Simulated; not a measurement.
**C₆H₁₁AlO₃: one molecule under many settings**

How do the results and run time of C₆H₁₁AlO₃ respond when the settings are drawn wide?

The runs use an electronic-structure code, Gaussian basis; the settings change from run to run.

## Step 1: The relaxed structure

The geometry comes from an earlier relaxation with PBE0-D4 in a triple-zeta def2 set; it is a stationary point, not always the lowest conformer.

SMILES `CC1=CC(C)=[O+][Al-]([CH3])([OH])[O]1`, 21 atoms, charge 0, spin multiplicity 1.

Atoms are counted from 1 here; the program's logs count them from 0.

Bond lengths: C1–C2 1.492 Å, C1–H11 1.093 Å, C1–H12 1.088 Å, C1–H13 1.093 Å, C2–C3 1.396 Å, C2–O10 1.272 Å, C3–C4 1.396 Å, C3–H14 1.080 Å, C4–C5 1.492 Å, C4–O6 1.272 Å, C5–H15 1.093 Å, C5–H16 1.088 Å, C5–H17 1.093 Å, O6–Al7 1.837 Å, Al7–C8 1.943 Å, Al7–O9 1.709 Å, Al7–O10 1.837 Å, C8–H18 1.094 Å and more. Angles: C2–C1–H11 109.0°, C2–C1–H12 112.5°, C2–C1–H13 109.0°, H11–C1–H12 109.7°, H11–C1–H13 106.9°, H12–C1–H13 109.6°, C1–C2–C3 120.5°, C1–C2–O10 115.7°, C3–C2–O10 123.9°, C2–C3–C4 122.9°, C2–C3–H14 118.6°, C4–C3–H14 118.6°, C3–C4–C5 120.5°, C3–C4–O6 123.9°, C5–C4–O6 115.7°, C4–C5–H15 109.0°, C4–C5–H16 112.5°, C4–C5–H17 109.0° and more.

## Step 2: HSE06/x2c-TZVPPall

Options: charge -1, multiplicity 2, a point charge of 0.50 e beside it, D3(BJ) dispersion, relativity set to scalar.

Input file in.yaml:

```yaml
crystal:
  periodic: [false, false, false]
  atoms:
    - {symbol: C, position_ang: [1.807500, 1.608970, 1.703410]}
    - {symbol: C, position_ang: [0.880992, 0.869947, 0.797297]}
    - {symbol: C, position_ang: [-0.486127, 1.150623, 0.801572]}
    - {symbol: C, position_ang: [-1.398997, 0.484018, -0.017055]}
    - {symbol: C, position_ang: [-2.851329, 0.820456, 0.039344]}
    - {symbol: O, position_ang: [-1.076228, -0.428725, -0.842321]}
    - {symbol: Al, position_ang: [0.606507, -1.071779, -1.204322]}
    - {symbol: C, position_ang: [0.762568, -2.953997, -0.749364]}
    - {symbol: O, position_ang: [1.090352, -0.611543, -2.777112]}
    - {symbol: O, position_ang: [1.422564, -0.005750, 0.050154]}
    - {symbol: H, position_ang: [2.329413, 0.890616, 2.340238]}
    - {symbol: H, position_ang: [1.290487, 2.339479, 2.322690]}
    - {symbol: H, position_ang: [2.568686, 2.110978, 1.101111]}
    - {symbol: H, position_ang: [-0.855020, 1.911162, 1.473961]}
    - {symbol: H, position_ang: [-3.415497, -0.081857, 0.287346]}
    - {symbol: H, position_ang: [-3.070626, 1.600781, 0.765606]}
    - {symbol: H, position_ang: [-3.181371, 1.138637, -0.952637]}
    - {symbol: H, position_ang: [0.163776, -3.578214, -1.419611]}
    - {symbol: H, position_ang: [0.430846, -3.162586, 0.272538]}
    - {symbol: H, position_ang: [1.797020, -3.300958, -0.832817]}
    - {symbol: H, position_ang: [1.059982, 0.280443, -3.113029]}
basis:
  gaussian: {orbitals: x2c-TZVPPall, point_charges: [{charge: 0.50, position_ang: [7.277, -0.690, -0.057]}]}
total_charge: -1
magnetization: {spin_polarized: true, initial_magnetization: 1}
hamiltonian: {xc: {name: HSE06}, dispersion: d3bj, pseudopotentials: {relativity: scalar}}
```

On the command line:

```sh
$ dft run in.yaml --threads 4 --pin off --events-out ev --progress --plain --max-ram 41984MiB --backend cuda --devices 0, --max-vram 37GiB
```

Output:

```text
Functional definition: HSE06
  name "HSE06"
  cite "Heyd, Scuseria & Ernzerhof, J. Chem. Phys. 118, 8207 (2003) doi:10.1063/1.1564060"
  cite "Krukau, Vydrov, Izmaylov & Scuseria, J. Chem. Phys. 125, 224106 (2006) doi:10.1063/1.2404663"
  cite "Heyd & Scuseria, J. Chem. Phys. 120, 7274 (2004) doi:10.1063/1.1668634"
  cite "Ernzerhof & Perdew, J. Chem. Phys. 109, 3313 (1998) doi:10.1063/1.476928"
  cite "Perdew, Burke & Ernzerhof, Phys. Rev. Lett. 77, 3865 (1996) doi:10.1103/PhysRevLett.77.3865"
  parent pbe
  parameter a = 0.25
  parameter omega = 0.11/bohr
  # The whole range is PBE's own exchange, as in plane waves. The composition of these papers is wPBEh.
  exchange = pbe_x - a*pbe_x_sr(omega) + a*exact_x_sr(omega)
  correlation = pbe_c
2468 factors; their error is unknown
173 factors; integrals over basis functions are off by at most 3.1e-7 eV
mean field evaluation 1: about -19132.9001 eV, gradient 6.7e1 eV
mean field evaluation 2: about -19117.8364 eV, gradient 8.8e1 eV
mean field evaluation 4: about -19151.2463 eV, gradient 4.4e0 eV
mean field evaluation 8: about -19151.3341 eV, gradient 2.7e-1 eV
mean field evaluation 16: about -19151.3625 eV, gradient 8.0e-3 eV
mean field -19151.36246484 eV, -703.7995893231 hartree, gradient 5.4e-5 eV, S^2 0.772437; 0 other end points of the search recorded, 0 dependent functions left out
reference -19151.36252943 eV, -703.7995916967 hartree; 43, 42 occupied and 432, 433 virtual orbitals, 2468 factors
Total energy: -19151.72971072 eV, -703.8130853603 hartree
Relativity: scalar
```

Wall time 2.8 s (1 × H100 (card shared with other runs) with 4 threads of AMD EPYC 7R13, shared host).

⟨S²⟩ 0.772.

## Step 3: r2SCAN0/6-31G*

Options: D3(BJ) with three-body dispersion.

Edit in.yaml of step 2 so:

```diff
@@ -25,5 +25,4 @@
 basis:
-  gaussian: {orbitals: x2c-TZVPPall, point_charges: [{charge: 0.50, position_ang: [7.277, -0.690, -0.057]}]}
-total_charge: -1
-magnetization: {spin_polarized: true, initial_magnetization: 1}
-hamiltonian: {xc: {name: HSE06}, dispersion: d3bj, pseudopotentials: {relativity: scalar}}
+  gaussian: {orbitals: "6-31G*"}
+hamiltonian: {xc: {name: r2SCAN0}, dispersion: d3bjatm}
+output: {forces: true}
```

On the command line:

```sh
$ dft run in.yaml --threads 4 --pin off --events-out ev --progress --plain --max-ram 41984MiB --backend cpu
```

Output:

```text
Functional definition: r2SCAN0
  name "r2SCAN0"
  cite "Bursch, Neugebauer, Ehlert & Grimme, J. Chem. Phys. 156, 134105 (2022) doi:10.1063/5.0086040"
  cite "Furness, Kaplan, Ning, Perdew & Sun, J. Phys. Chem. Lett. 11, 8208 (2020) doi:10.1021/acs.jpclett.0c02405"
  cite "Furness, Kaplan, Ning, Perdew & Sun, J. Phys. Chem. Lett. 11, 9248 (2020) doi:10.1021/acs.jpclett.0c03077"
  parent r2scan
  parameter a = 0.25
  parameter k0 = 0.174
  parameter k1 = 0.065
  parameter a1 = 4.9479
  exchange = (1 - a)*r2scan_x(k0 = k0, k1 = k1, a1 = a1) + a*exact_x
  correlation = r2scan_c
1758 factors; integrals over basis functions are off by at most 1.2e-3 eV
mean field evaluation 1: about -19119.6459 eV, gradient 8.6e1 eV
mean field evaluation 2: about -19113.0740 eV, gradient 1.0e2 eV
mean field evaluation 4: about -19133.6922 eV, gradient 3.4e0 eV
mean field evaluation 8: about -19134.2605 eV, gradient 1.3e0 eV
mean field evaluation 16: about -19134.2655 eV, gradient 3.6e-4 eV
mean field -19134.26553541 eV, -703.1712887551 hartree, gradient 2.4e-5 eV, S^2 0.000000; 0 other end points of the search recorded, 0 dependent functions left out
the calculation of the forces begins
reference -19134.26554721 eV, -703.1712891891 hartree; 42, 42 occupied and 134, 134 virtual orbitals, 1758 factors
Total energy: -19134.44964666 eV, -703.1780547189 hartree
Atom 0 at     1.807500     1.608970     1.703410 Å, force     0.071702     0.025649     0.038012 eV/Å
Atom 1 at     0.880992     0.869947     0.797297 Å, force    -0.137726     0.083510     0.070886 eV/Å
Atom 2 at    -0.486127     1.150623     0.801572 Å, force    -0.045464     0.098290     0.080276 eV/Å
Atom 3 at    -1.398997     0.484018    -0.017055 Å, force     0.032028     0.112208     0.131940 eV/Å
Atom 4 at    -2.851329     0.820456     0.039344 Å, force    -0.083046    -0.000491    -0.017428 eV/Å
Atom 5 at    -1.076228    -0.428725    -0.842321 Å, force    -0.150256    -0.067183    -0.098130 eV/Å
Atom 6 at     0.606507    -1.071779    -1.204322 Å, force     0.068702    -0.220029    -0.088600 eV/Å
Atom 7 at     0.762568    -2.953997    -0.749364 Å, force    -0.003139    -0.001811     0.009731 eV/Å
Atom 8 at     1.090352    -0.611543    -2.777112 Å, force     0.048471    -0.028349    -0.122223 eV/Å
Atom 9 at     1.422564    -0.005750     0.050154 Å, force     0.190036    -0.009576     0.023596 eV/Å
Atom 10 at     2.329413     0.890616     2.340238 Å, force    -0.017164     0.036934    -0.025475 eV/Å
Atom 11 at     1.290487     2.339479     2.322690 Å, force     0.028475    -0.022145    -0.016380 eV/Å
Atom 12 at     2.568686     2.110978     1.101111 Å, force    -0.026675    -0.020841     0.033551 eV/Å
Atom 13 at    -0.855020     1.911162     1.473961 Å, force     0.013938    -0.029119    -0.025233 eV/Å
Atom 14 at    -3.415497    -0.081857     0.287346 Å, force     0.017518     0.042734    -0.013058 eV/Å
Atom 15 at    -3.070626     1.600781     0.765606 Å, force    -0.004159    -0.027592    -0.028143 eV/Å
Atom 16 at    -3.181371     1.138637    -0.952637 Å, force     0.004752    -0.015558     0.044815 eV/Å
Atom 17 at     0.163776    -3.578214    -1.419611 Å, force     0.024050     0.013904     0.033479 eV/Å
Atom 18 at     0.430846    -3.162586     0.272538 Å, force     0.016733    -0.025101    -0.034697 eV/Å
Atom 19 at     1.797020    -3.300958    -0.832817 Å, force    -0.042326     0.002625     0.009532 eV/Å
Atom 20 at     1.059982     0.280443    -3.113029 Å, force    -0.006449     0.051942    -0.006450 eV/Å
Dipole moment:    -0.421928     0.943089     0.734964 e Å
```

It took 6 s on 4 threads of AMD EPYC 7R13, shared host.

Largest force 0.247 eV/Å, dipole 6.09 D.

## Step 4: B2GP-PLYP/def2-TZVPP

Set apart from the defaults: multiplicity 3.

Edit in.yaml of step 3 so:

```diff
@@ -25,4 +25,4 @@
 basis:
-  gaussian: {orbitals: "6-31G*"}
-hamiltonian: {xc: {name: r2SCAN0}, dispersion: d3bjatm}
-output: {forces: true}
+  gaussian: {orbitals: def2-TZVPP}
+magnetization: {spin_polarized: true, initial_magnetization: 2}
+hamiltonian: {xc: {name: B2GP-PLYP}}
```

On the command line:

```sh
$ dft run in.yaml --threads 4 --pin off --events-out ev --progress --plain --max-ram 41984MiB --backend cuda --devices 0, --max-vram 37GiB
```

Output:

```text
Functional definition: B2GP-PLYP
  name "B2GP-PLYP"
  cite "Karton, Tarnopolsky, Lamère, Schatz & Martin, J. Phys. Chem. A 112, 12868 (2008) doi:10.1021/jp801805p"
  cite "Becke, Phys. Rev. A 38, 3098 (1988) doi:10.1103/PhysRevA.38.3098"
  cite "Lee, Yang & Parr, Phys. Rev. B 37, 785 (1988) doi:10.1103/PhysRevB.37.785"
  parameter a = 0.65
  parameter c = 0.36
  exchange = (1 - a)*b88_x + a*exact_x
  correlation = (1 - c)*lyp_c + c*(mp2_os + mp2_ss)
2856 factors; integrals over basis functions are off by at most 1.1e-3 eV
mean field evaluation 1: about -19097.7296 eV, gradient 5.6e1 eV
mean field evaluation 2: about -19098.0597 eV, gradient 5.6e1 eV
mean field evaluation 4: about -19110.0251 eV, gradient 7.6e0 eV
mean field evaluation 8: about -19110.2852 eV, gradient 6.9e-1 eV
mean field evaluation 16: about -19110.2886 eV, gradient 4.7e-3 eV
mean field -19110.28856992 eV, -702.2901515256 hartree, gradient 5.0e-6 eV, S^2 2.015260; 0 other end points of the search recorded, 0 dependent functions left out
14 core orbitals not correlated: weight in the atoms' cores, before any rotation towards them, 1.000 or more for the frozen orbitals, at most 0.000 for the correlated occupied ones
reference -19110.28876152 eV, -702.2901585669 hartree; 29, 27 occupied and 432, 434 virtual orbitals, 2856 factors
second order -54.55648423 eV of doubles, -0.00000000 eV of singles
Total energy: -19129.92909584 eV, -703.0119275405 hartree
```

Run time: 4.6 s. Hardware: 1 × H100 (card shared with other runs) with 4 threads of AMD EPYC 7R13, shared host; peak host memory 2.5 GiB.

⟨S²⟩ 2.015.

## Step 5: PBE0-DH/def2-TZVPP

Edit in.yaml of step 4 so:

```diff
@@ -26,3 +26,2 @@
   gaussian: {orbitals: def2-TZVPP}
-magnetization: {spin_polarized: true, initial_magnetization: 2}
-hamiltonian: {xc: {name: B2GP-PLYP}}
+hamiltonian: {xc: {name: PBE0-DH}}
```

The command is unchanged.

Output:

```text
Functional definition: PBE0-DH
  name "PBE0-DH"
  cite "Brémond & Adamo, J. Chem. Phys. 135, 024106 (2011) doi:10.1063/1.3604569"
  cite "Perdew, Burke & Ernzerhof, Phys. Rev. Lett. 77, 3865 (1996) doi:10.1103/PhysRevLett.77.3865"
  parameter a = 1/2
  parameter c = 1/8
  exchange = (1 - a)*pbe_x + a*exact_x
  correlation = (1 - c)*pbe_c + c*(mp2_os + mp2_ss)
2856 factors; integrals over basis functions are off by at most 1.1e-3 eV
mean field evaluation 1: about -19110.1860 eV, gradient 8.7e1 eV
mean field evaluation 2: about -19110.4332 eV, gradient 8.7e1 eV
mean field evaluation 4: about -19124.0790 eV, gradient 1.3e1 eV
mean field evaluation 8: about -19124.4129 eV, gradient 1.2e0 eV
mean field evaluation 16: about -19124.4152 eV, gradient 3.3e-4 eV
mean field -19124.41520743 eV, -702.8092958787 hartree, gradient 9.2e-6 eV, S^2 0.000000; 0 other end points of the search recorded, 0 dependent functions left out
14 core orbitals not correlated: weight in the atoms' cores, before any rotation towards them, 1.000 or more for the frozen orbitals, at most 0.000 for the correlated occupied ones
reference -19124.41523789 eV, -702.8092969983 hartree; 28, 28 occupied and 433, 433 virtual orbitals, 2856 factors
second order -58.93847892 eV of doubles, -0.00000000 eV of singles
Total energy: -19131.78254776 eV, -703.0800406420 hartree
```

It took 3.6 s on 1 × H100 (card shared with other runs) with 4 threads of AMD EPYC 7R13, shared host; peak host memory 2.5 GiB.

## Step 6: r2SCANh/aug-cc-pVTZ

Options: D4 dispersion.

Edit in.yaml of step 5 so:

```diff
@@ -25,3 +25,4 @@
 basis:
-  gaussian: {orbitals: def2-TZVPP}
-hamiltonian: {xc: {name: PBE0-DH}}
+  gaussian: {orbitals: aug-cc-pVTZ}
+hamiltonian: {xc: {name: r2SCANh}, dispersion: d4}
+output: {forces: true}
```

Same command.

Output:

```text
Functional definition: r2SCANh
  name "r2SCANh"
  cite "Bursch, Neugebauer, Ehlert & Grimme, J. Chem. Phys. 156, 134105 (2022) doi:10.1063/5.0086040"
  cite "Furness, Kaplan, Ning, Perdew & Sun, J. Phys. Chem. Lett. 11, 8208 (2020) doi:10.1021/acs.jpclett.0c02405"
  cite "Furness, Kaplan, Ning, Perdew & Sun, J. Phys. Chem. Lett. 11, 9248 (2020) doi:10.1021/acs.jpclett.0c03077"
  parent r2scan
  parameter a = 0.1
  parameter k0 = 0.174
  parameter k1 = 0.065
  parameter a1 = 4.9479
  exchange = (1 - a)*r2scan_x(k0 = k0, k1 = k1, a1 = a1) + a*exact_x
  correlation = r2scan_c
2895 factors; their error is unknown
mean field evaluation 1: about -19114.6199 eV, gradient 1.2e2 eV
mean field evaluation 2: about -19090.3881 eV, gradient 1.6e2 eV
mean field evaluation 4: about -19141.2652 eV, gradient 7.5e0 eV
mean field evaluation 8: about -19141.4099 eV, gradient 5.9e-1 eV
mean field evaluation 16: about -19141.3587 eV, gradient 4.4e-4 eV
mean field -19141.35870359 eV, -703.4319578780 hartree, gradient 3.6e-5 eV, S^2 0.000000; 0 other end points of the search recorded, 0 dependent functions left out
the calculation of the forces begins
reference -19141.35873142 eV, -703.4319589006 hartree; 42, 42 occupied and 675, 675 virtual orbitals, 2895 factors
Total energy: -19141.51940306 eV, -703.4378634747 hartree
Atom 0 at     1.807500     1.608970     1.703410 Å, force     0.055883     0.064753     0.074044 eV/Å
Atom 1 at     0.880992     0.869947     0.797297 Å, force    -0.047343     0.145300     0.129737 eV/Å
Atom 2 at    -0.486127     1.150623     0.801572 Å, force    -0.029678     0.058772     0.054730 eV/Å
Atom 3 at    -1.398997     0.484018    -0.017055 Å, force    -0.088334     0.138418     0.115481 eV/Å
Atom 4 at    -2.851329     0.820456     0.039344 Å, force    -0.105252     0.037432     0.016437 eV/Å
Atom 5 at    -1.076228    -0.428725    -0.842321 Å, force     0.035181    -0.133772    -0.122561 eV/Å
Atom 6 at     0.606507    -1.071779    -1.204322 Å, force    -0.023477    -0.105078     0.115068 eV/Å
Atom 7 at     0.762568    -2.953997    -0.749364 Å, force     0.004313    -0.019227    -0.003037 eV/Å
Atom 8 at     1.090352    -0.611543    -2.777112 Å, force     0.028071     0.121739    -0.135859 eV/Å
Atom 9 at     1.422564    -0.005750     0.050154 Å, force     0.089253    -0.124600    -0.102994 eV/Å
Atom 10 at     2.329413     0.890616     2.340238 Å, force    -0.034277     0.056527    -0.056773 eV/Å
Atom 11 at     1.290487     2.339479     2.322690 Å, force     0.048142    -0.064715    -0.054780 eV/Å
Atom 12 at     2.568686     2.110978     1.101111 Å, force    -0.054324    -0.047595     0.048739 eV/Å
Atom 13 at    -0.855020     1.911162     1.473961 Å, force     0.029954    -0.062250    -0.054370 eV/Å
Atom 14 at    -3.415497    -0.081857     0.287346 Å, force     0.043601     0.069670    -0.028911 eV/Å
Atom 15 at    -3.070626     1.600781     0.765606 Å, force     0.017686    -0.069747    -0.065816 eV/Å
Atom 16 at    -3.181371     1.138637    -0.952637 Å, force     0.023389    -0.034494     0.076508 eV/Å
Atom 17 at     0.163776    -3.578214    -1.419611 Å, force     0.051253     0.032380     0.059678 eV/Å
Atom 18 at     0.430846    -3.162586     0.272538 Å, force     0.028662     0.000608    -0.079947 eV/Å
Atom 19 at     1.797020    -3.300958    -0.832817 Å, force    -0.083789     0.009472     0.011064 eV/Å
Atom 20 at     1.059982     0.280443    -3.113029 Å, force     0.011085    -0.073593     0.003562 eV/Å
Dipole moment:    -0.413405     0.889509     0.736380 e Å
```

Run time: 6 s. Hardware: 1 × H100 (card shared with other runs) with 4 threads of AMD EPYC 7R13, shared host; peak host memory 1.5 GiB.

Largest force 0.201 eV/Å, dipole 5.89 D.

## Step 7: revPBE/aug-cc-pVTZ

Set apart from the defaults: charge -1, multiplicity 2, restricted open-shell orbitals, atoms shaken by 0.15 Å, a point charge of -1.00 e beside it, high accuracy.

Input file in.yaml:

```yaml
crystal:
  periodic: [false, false, false]
  atoms:
    - {symbol: C, position_ang: [1.703715, 1.530497, 1.913467]}
    - {symbol: C, position_ang: [0.896380, 1.211491, 0.839377]}
    - {symbol: C, position_ang: [-0.550896, 1.003907, 0.772729]}
    - {symbol: C, position_ang: [-1.450592, 0.291492, 0.005369]}
    - {symbol: C, position_ang: [-2.746706, 0.788244, 0.093023]}
    - {symbol: O, position_ang: [-1.282470, -0.330420, -0.692100]}
    - {symbol: Al, position_ang: [0.633071, -1.159448, -1.305231]}
    - {symbol: C, position_ang: [0.676907, -2.979491, -0.977789]}
    - {symbol: O, position_ang: [0.858585, -0.328711, -2.593950]}
    - {symbol: O, position_ang: [1.197881, 0.033920, 0.100566]}
    - {symbol: H, position_ang: [2.099390, 1.008081, 2.367213]}
    - {symbol: H, position_ang: [1.162683, 2.050862, 2.339849]}
    - {symbol: H, position_ang: [2.669695, 2.314205, 1.255523]}
    - {symbol: H, position_ang: [-0.606543, 1.723714, 1.698707]}
    - {symbol: H, position_ang: [-3.605669, -0.163554, 0.120055]}
    - {symbol: H, position_ang: [-2.959577, 1.639323, 0.886357]}
    - {symbol: H, position_ang: [-3.110783, 1.288526, -0.956955]}
    - {symbol: H, position_ang: [0.349686, -3.645822, -1.390568]}
    - {symbol: H, position_ang: [0.318498, -3.219493, 0.367161]}
    - {symbol: H, position_ang: [1.807052, -3.188297, -0.881808]}
    - {symbol: H, position_ang: [1.001117, 0.370506, -3.100400]}
basis:
  gaussian: {orbitals: aug-cc-pVTZ, point_charges: [{charge: -1.00, position_ang: [6.357, -0.381, -0.164]}]}
total_charge: -1
magnetization: {spin_polarized: false, initial_magnetization: 1}
hamiltonian: {xc: {name: revPBE}}
accuracy: high
```

The command is unchanged.

Output:

```text
Functional definition: revPBE
  name "revPBE"
  cite "Zhang & Yang, Phys. Rev. Lett. 80, 890 (1998) doi:10.1103/PhysRevLett.80.890"
  cite "Perdew, Burke & Ernzerhof, Phys. Rev. Lett. 77, 3865 (1996) doi:10.1103/PhysRevLett.77.3865"
  parameter kappa = 1.245
  parameter beta = 0.06672455060314922
  exchange = pbe_x(kappa = kappa, mu = beta*pi^2/3)
  correlation = pbe_c(beta = beta)
10705 factors; integrals over basis functions are off by at most 1.6e-8 eV
mean field evaluation 1: about -19078.2010 eV, gradient 1.4e2 eV
mean field evaluation 2: about -19078.1913 eV, gradient 1.4e2 eV
mean field evaluation 4: about -19065.4550 eV, gradient 1.4e2 eV
mean field evaluation 8: about -19121.3504 eV, gradient 7.8e0 eV
mean field evaluation 16: about -19121.6221 eV, gradient 1.3e-1 eV
mean field evaluation 32: about -19118.6591 eV, gradient 1.8e1 eV
mean field evaluation 64: about -19121.3676 eV, gradient 4.1e0 eV
mean field evaluation 96: about -19121.4449 eV, gradient 3.4e-1 eV
mean field evaluation 128: about -19034.3617 eV, gradient 1.6e2 eV
mean field -19121.62285117 eV, -702.7066786792 hartree, gradient 1.8e-8 eV, S^2 0.750000; 10 other end points of the search recorded, 0 dependent functions left out
reference -19121.62285816 eV, -702.7066789358 hartree; 43, 42 occupied and 674, 675 virtual orbitals, 10705 factors
Total energy: -19121.62285816 eV, -702.7066789358 hartree
```

Run time: 68 s. Hardware: 1 × H100 (card shared with other runs) with 4 threads of AMD EPYC 7R13, shared host; peak host memory 3.1 GiB.

(Continued in part 2 of 2.)
